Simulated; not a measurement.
**BeS: energies, forces and stress near the listed structure**

How do energy, forces, pressure and gap of BeS change under moves of single atoms, further strains and shifts, swapped elements, distortions that keep the symmetry? Each case is one self-consistent run.

The COD entry's cell or inner coordinates are ideal or old and differ from later refinements, so a difference from it is no clean test against experiment.

Program: an electronic-structure code. Level of theory: DFT PBE, scalar-relativistic, plane waves, PAW. These are calculated values, not measurements.

1 further run of the same task is left out (set aside as unsound or not needed).

## Step 1: The structure to begin with

It takes space group F-43m (No. 216, cubic). Conventional cell: a = 4.850 Å, b = 4.850 Å, c = 4.850 Å, α = 90.00°, β = 90.00°, γ = 90.00°. Around Be (site symmetry -43m) lie 4 S at 2.10 Å. S (site symmetry -43m) has 4 Be at 2.10 Å as nearest neighbours.

As a file:

```
CELL_PARAMETERS angstrom
0.00000 2.42500 2.42500
2.42500 0.00000 2.42500
2.42500 2.42500 0.00000
ATOMIC_POSITIONS crystal
Be 0.00000 0.00000 0.00000
S 0.75000 0.75000 0.75000
```

The structure comes from the Crystallography Open Database.

## Step 2: One atom moved

What differs from the listed cell: atom 1 (Be) moved by 0.09 Å.

Input file input.yaml:

```yaml
crystal:
  lattice:
    - [0.0, 2.425, 2.425]
    - [2.425, 0.0, 2.425]
    - [2.425, 2.425, 0.0]
  atoms:
    - { symbol: Be, position: [-0.0023030928, 0.0265134021, -0.0258164948] }
    - { symbol: S, position: [0.75, 0.75, 0.75] }
basis:
  ecutwfc: 420
kpoints:
  mp_grid: { grid: [8, 8, 8] }
hamiltonian:
  xc: pbe
scf:
  occupations: { method: gaussian, width: 0.02 }
output:
  forces: true
  stress: true
  eigenvalues: true
```

Command:

```sh
$ dft run input.yaml --threads 1 --pin off --max-ram 1331MiB --backend cpu --events-out ev --progress --plain --runs-dir out
```

The program printed (excerpt; [...] marks lines left out):

```text
Warning: RAYON_NUM_THREADS=1 ignored (pool sized by the plan → 1); use --threads N
[...]
Pseudopotentials: kind: paw
Pseudopotential: Be, paw, valence charge 2, recommended cutoff 420 eV (normal), Be.paw
Pseudopotential: S, paw, valence charge 6, recommended cutoff 420 eV (normal), S.paw
Functional definition: PBE
[...]
Crystal: 2 atoms, lattice volume = 28.521 Å³
Basis set: ecut = 420 eV, 537 PW (Γ), exchange–correlation on 48×48×48 points (8 copies of the dense FFT grid, shifted against one another)
Bands: 8, of which v1, the nominal top of the filled ones, is band 4 counted from 1 (3 counted from 0)
Symmetry: 1 space group operations
Space group: P1 (ITA 1), of the structure as read, at distance tolerance 3.1e-5 Å
k-points: 260 of 512 (time reversal used)
[...]
SCF iter   1: F=—  HF=-996.929215 eV  |F-HF|=—  |Δ(HF+E_count)|=         —  Δρ=8.26e-4  dr2=1.88e-4  ethr=1.77e-3  ⟨swp⟩=5.5  Hψ=17277  notcnv=0
[...]
SCF iter   6: F=-996.928805 eV  HF=-996.928805 eV  |F-HF|=1.03e-8  |Δ(HF+E_count)|=   1.48e-7  Δρ=7.14e-6  dr2=1.77e-8  ethr=1.25e-9  ⟨swp⟩=5.0  Hψ=10344  notcnv=0
[...]
SCF converged after 6 iterations
Free energy (F): -996.928805 eV
[...]
E sigma→0 (E₀):  -996.928805 eV
Fermi energy:    7.022711 eV
[...]
--- Forces (eV/Å), atoms counted from 1 ---
  atom   1  Be    -0.13572424     0.58022787    -0.50227927
  atom   2  S      0.13572403    -0.58022583     0.50227737
[...]
--- Stress (GPa, compression-positive) ---
        2.094111      -1.515700       1.752410
       -1.515710       1.894552      -0.499755
        1.752419      -0.499754       1.944970
  P = ⅓ Tr σ = 1.9779 GPa (19.779 kbar)
--- Band table (eV; the first three rows and the last of 260) ---
  k-point 0: bands = ["-8.3541", "5.0089", "5.3556", "5.6194", "10.8940", "10.9615", "11.1117", "11.2812"]
[...]
```

It took 11 s on 1 thread of an x86-64 CPU, shared host; peak memory 0.39 GiB.

## Step 3: A change within a subgroup

Against the listed cell: strain xx, yy, zz, yz, xz, xy = +2.6, +1.1, +1.1, +0.0, +0.0, +0.0 %.

Input file input.yaml:

```yaml
crystal:
  lattice:
    - [0.0, 2.45150525, 2.45150525]
    - [2.48788025, 0.0, 2.45150525]
    - [2.48788025, 2.45150525, 0.0]
  atoms:
    - { symbol: Be, position: [0.0, 0.0, 0.0] }
    - { symbol: S, position: [0.75, 0.75, 0.75] }
basis:
  ecutwfc: 420
kpoints:
  mp_grid: { grid: [8, 8, 8] }
hamiltonian:
  xc: pbe
scf:
  occupations: { method: gaussian, width: 0.02 }
output:
  forces: true
  stress: true
  eigenvalues: true
```

Command:

```sh
$ dft run input.yaml --threads 1 --pin off --max-ram 1331MiB --backend cpu --events-out ev --progress --plain --runs-dir out
```

The program printed (excerpt; [...] marks lines left out):

```text
Warning: RAYON_NUM_THREADS=1 ignored (pool sized by the plan → 1); use --threads N
[...]
[... 4 set-up lines as earlier in the session ...]
[...]
Crystal: 2 atoms, lattice volume = 29.904 Å³
Basis set: ecut = 420 eV, 577 PW (Γ), exchange–correlation on 48×48×48 points (8 copies of the dense FFT grid, shifted against one another)
Bands: 8, of which v1, the nominal top of the filled ones, is band 4 counted from 1 (3 counted from 0)
Symmetry: 8 space group operations
Space group: I-4m2 (ITA 119), of the structure as read, at distance tolerance 3.1e-5 Å
k-points: 59 of 512 (time reversal used)
[...]
SCF iter   1: F=—  HF=-996.956313 eV  |F-HF|=—  |Δ(HF+E_count)|=         —  Δρ=5.88e-4  dr2=7.59e-5  ethr=1.77e-3  ⟨swp⟩=5.5  Hψ=3948  notcnv=0
[...]
SCF iter   6: F=-996.956120 eV  HF=-996.956120 eV  |F-HF|=1.03e-9  |Δ(HF+E_count)|=   9.03e-9  Δρ=2.12e-6  dr2=1.62e-9  ethr=1.05e-9  ⟨swp⟩=2.0  Hψ=1687  notcnv=0
[...]
SCF converged after 6 iterations
Free energy (F): -996.956120 eV
[...]
E sigma→0 (E₀):  -996.956120 eV
Fermi energy:    6.409040 eV
[...]
--- Forces (eV/Å), atoms counted from 1 ---
  atom   1  Be     0.00000000     0.00000000    -0.00000000
  atom   2  S      0.00000000     0.00000000    -0.00000000
[...]
--- Stress (GPa, compression-positive) ---
       -3.690123       0.000000       0.000000
        0.000000      -2.260462      -0.000000
        0.000000      -0.000000      -2.260462
  P = ⅓ Tr σ = -2.7370 GPa (-27.370 kbar)
--- Band table (eV; the first three rows and the last of 59) ---
  k-point 0: bands = ["-8.5741", "4.7564", "4.8344", "4.8344", "10.3002", "10.4703", "10.4703", "10.4912"]
[...]
```

Wall time 3.5 s (1 thread of an x86-64 CPU, shared host); peak memory 0.31 GiB.

## Step 4: One atom moved

What differs from the listed cell: atom 1 (Be) moved by 0.15 Å.

Input file input.yaml:

```yaml
crystal:
  lattice:
    - [0.0, 2.425, 2.425]
    - [2.425, 0.0, 2.425]
    - [2.425, 2.425, 0.0]
  atoms:
    - { symbol: Be, position: [0.0427979381, -0.0221463918, 0.0150783505] }
    - { symbol: S, position: [0.75, 0.75, 0.75] }
basis:
  ecutwfc: 420
kpoints:
  mp_grid: { grid: [8, 8, 8] }
hamiltonian:
  xc: pbe
scf:
  occupations: { method: gaussian, width: 0.02 }
output:
  forces: true
  stress: true
  eigenvalues: true
```

Command:

```sh
$ dft run input.yaml --threads 1 --pin off --max-ram 1331MiB --backend cpu --events-out ev --progress --plain --runs-dir out
```

The program printed (excerpt; [...] marks lines left out):

```text
Warning: RAYON_NUM_THREADS=1 ignored (pool sized by the plan → 1); use --threads N
[...]
[... 4 set-up lines as earlier in the session ...]
[...]
Crystal: 2 atoms, lattice volume = 28.521 Å³
Basis set: ecut = 420 eV, 537 PW (Γ), exchange–correlation on 48×48×48 points (8 copies of the dense FFT grid, shifted against one another)
Bands: 8, of which v1, the nominal top of the filled ones, is band 4 counted from 1 (3 counted from 0)
[... 2 set-up lines as earlier in the session ...]
k-points: 260 of 512 (time reversal used)
[...]
SCF iter   1: F=—  HF=-996.865383 eV  |F-HF|=—  |Δ(HF+E_count)|=         —  Δρ=9.10e-4  dr2=2.24e-4  ethr=1.77e-3  ⟨swp⟩=5.4  Hψ=17361  notcnv=0
[...]
SCF iter   6: F=-996.864910 eV  HF=-996.864910 eV  |F-HF|=1.57e-10  |Δ(HF+E_count)|=   9.63e-9  Δρ=1.10e-6  dr2=2.98e-10  ethr=5.29e-11  ⟨swp⟩=1.8  Hψ=6637  notcnv=0
[...]
SCF converged after 6 iterations
Free energy (F): -996.864910 eV
[...]
E sigma→0 (E₀):  -996.864910 eV
Fermi energy:    7.069326 eV
[...]
--- Forces (eV/Å), atoms counted from 1 ---
  atom   1  Be     0.36527246    -1.19704483    -0.51314796
  atom   2  S     -0.36527223     1.19704655     0.51314777
[...]
--- Stress (GPa, compression-positive) ---
        3.092177      -1.615625      -3.744879
       -1.615660       2.253622       1.256267
       -3.744884       1.256246       2.985044
  P = ⅓ Tr σ = 2.7769 GPa (27.769 kbar)
--- Band table (eV; the first three rows and the last of 260) ---
  k-point 0: bands = ["-8.3585", "4.7471", "5.4192", "5.7552", "10.8628", "10.8857", "11.1775", "11.4022"]
[...]
```

Run time: 11 s. Hardware: 1 thread of an x86-64 CPU, shared host; peak memory 0.39 GiB.

## Step 5: A distortion that keeps the symmetry

Against the listed cell: strain xx, yy, zz, yz, xz, xy = +1.1, +1.1, +1.1, +0.0, +0.0, +0.0 %.

Input file input.yaml:

```yaml
crystal:
  lattice:
    - [0.0, 2.45252375, 2.45252375]
    - [2.45252375, 0.0, 2.45252375]
    - [2.45252375, 2.45252375, 0.0]
  atoms:
    - { symbol: Be, position: [0.0, 0.0, 0.0] }
    - { symbol: S, position: [0.75, 0.75, 0.75] }
basis:
  ecutwfc: 420
kpoints:
  mp_grid: { grid: [8, 8, 8] }
hamiltonian:
  xc: pbe
scf:
  occupations: { method: gaussian, width: 0.02 }
output:
  forces: true
  stress: true
  eigenvalues: true
  populations: true
```

Command:

```sh
$ dft run input.yaml --threads 1 --pin off --max-ram 1331MiB --backend cpu --events-out ev --progress --plain --runs-dir out
```

The program printed (excerpt; [...] marks lines left out):

```text
Warning: RAYON_NUM_THREADS=1 ignored (pool sized by the plan → 1); use --threads N
[...]
[... 4 set-up lines as earlier in the session ...]
[...]
Crystal: 2 atoms, lattice volume = 29.503 Å³
Basis set: ecut = 420 eV, 561 PW (Γ), exchange–correlation on 48×48×48 points (8 copies of the dense FFT grid, shifted against one another)
Bands: 8, of which v1, the nominal top of the filled ones, is band 4 counted from 1 (3 counted from 0)
Symmetry: 24 space group operations
Space group: F-43m (ITA 216), of the structure as read, at distance tolerance 3.1e-5 Å
k-points: 29 of 512 (time reversal used)
[...]
SCF iter   1: F=—  HF=-996.963113 eV  |F-HF|=—  |Δ(HF+E_count)|=         —  Δρ=6.21e-4  dr2=9.04e-5  ethr=1.77e-3  ⟨swp⟩=5.6  Hψ=1938  notcnv=0
[...]
SCF iter   6: F=-996.962847 eV  HF=-996.962847 eV  |F-HF|=4.82e-10  |Δ(HF+E_count)|=   2.70e-9  Δρ=1.49e-6  dr2=7.81e-10  ethr=7.47e-10  ⟨swp⟩=2.1  Hψ=831  notcnv=0
[...]
SCF converged after 6 iterations
Free energy (F): -996.962847 eV
[...]
E sigma→0 (E₀):  -996.962847 eV
Fermi energy:    6.548359 eV
[...]
--- Forces (eV/Å), atoms counted from 1 ---
  atom   1  Be    -0.00000000     0.00000000    -0.00000000
  atom   2  S     -0.00000000     0.00000000    -0.00000000
[...]
--- Stress (GPa, compression-positive) ---
       -1.593971       0.000000       0.000000
       -0.000000      -1.593971       0.000000
       -0.000000       0.000000      -1.593971
  P = ⅓ Tr σ = -1.5940 GPa (-15.940 kbar)
--- Band table (eV; the first three rows and the last of 29) ---
  k-point 0: bands = ["-8.5118", "4.9569", "4.9569", "4.9569", "10.5609", "10.6209", "10.6209", "10.6209"]
[...]
--- Löwdin populations: 2 sites ---
  site symbol       q [e]
     0     Be      0.5998
     1      S      7.0898
  spilling = 0.038805 (of n_electrons = 8.000000)
```

Run time: 2.5 s. Hardware: 1 thread of an x86-64 CPU, shared host; peak memory 0.29 GiB.

Site by site:

| atom | Löwdin electrons |
| --- | --- |
| Be1 | 0.60 |
| S2 | 7.09 |

The Löwdin counts miss 0.31 of the 8 electrons, which the atomic orbitals do not span, so they are no charges.

## Step 6: Substitution of an element, cell strained: Be → Mg, first probe

What differs from the listed cell: Mg takes all sites of Be, and lengths are scaled by 1.134 as a first guess of the size; strain xx, yy, zz, yz, xz, xy = -2.7, -2.7, -2.7, +0.0, +0.0, +0.0 %.

Input file input.yaml:

```yaml
crystal:
  lattice:
    - [0.0, 2.6775489104, 2.6775489104]
    - [2.6775489104, 0.0, 2.6775489104]
    - [2.6775489104, 2.6775489104, 0.0]
  atoms:
    - { symbol: Mg, position: [0.0, 0.0, 0.0] }
    - { symbol: S, position: [0.75, 0.75, 0.75] }
basis:
  ecutwfc: 420
kpoints:
  mp_grid: { grid: [6, 6, 6] }
hamiltonian:
  xc: pbe
scf:
  occupations: { method: gaussian, width: 0.1 }
output:
  forces: true
  stress: true
  eigenvalues: true
```

Command:

```sh
$ dft run input.yaml --threads 1 --pin off --max-ram 1331MiB --backend cpu --events-out ev --progress --plain --runs-dir out
```

The program printed (excerpt; [...] marks lines left out):

```text
Warning: RAYON_NUM_THREADS=1 ignored (pool sized by the plan → 1); use --threads N
[...]
[... 1 set-up line as earlier in the session ...]
Pseudopotential: Mg, paw, valence charge 10, recommended cutoff 420 eV (normal), Mg.paw
[... 2 set-up lines as earlier in the session ...]
[...]
Crystal: 2 atoms, lattice volume = 38.392 Å³
Basis set: ecut = 420 eV, 749 PW (Γ), exchange–correlation on 54×54×54 points (8 copies of the dense FFT grid, shifted against one another)
Bands: 12, of which v1, the nominal top of the filled ones, is band 8 counted from 1 (7 counted from 0)
[... 1 set-up line as earlier in the session ...]
Space group: F-43m (ITA 216), of the structure as read, at distance tolerance 3.4e-5 Å
k-points: 16 of 216 (time reversal used)
[...]
SCF iter   1: F=—  HF=-2828.407966 eV  |F-HF|=—  |Δ(HF+E_count)|=         —  Δρ=6.25e-4  dr2=1.48e-4  ethr=1.77e-3  ⟨swp⟩=5.2  Hψ=1173  notcnv=0
[...]
SCF iter   6: F=-2828.407049 eV  HF=-2828.407049 eV  |F-HF|=7.44e-10  |Δ(HF+E_count)|=   2.31e-9  Δρ=1.71e-6  dr2=4.28e-10  ethr=4.55e-11  ⟨swp⟩=2.1  Hψ=651  notcnv=0
[...]
SCF converged after 6 iterations
Free energy (F): -2828.407049 eV
[...]
E sigma→0 (E₀):  -2828.407049 eV
Fermi energy:    6.500146 eV
[...]
--- Forces (eV/Å), atoms counted from 1 ---
  atom   1  Mg    -0.00000000     0.00000000     0.00000000
  atom   2  S      0.00000000    -0.00000000     0.00000000
[...]
--- Stress (GPa, compression-positive) ---
       14.957268       0.000000      -0.000000
        0.000000      14.957268       0.000000
       -0.000000       0.000000      14.957268
  P = ⅓ Tr σ = 14.9573 GPa (149.573 kbar)
--- Band table (eV; the first three rows and the last of 16) ---
  k-point 0: bands = ["-68.6597", "-35.4157", "-35.4157", "-35.4157", "-7.2384", "4.6524", "4.6524", "4.6524", "9.0023", "12.9882", "12.9882", "12.9882"]
[...]
```

It took 2 s on 1 thread of an x86-64 CPU, shared host; peak memory 0.29 GiB.

(Continued in part 2 of 2.)
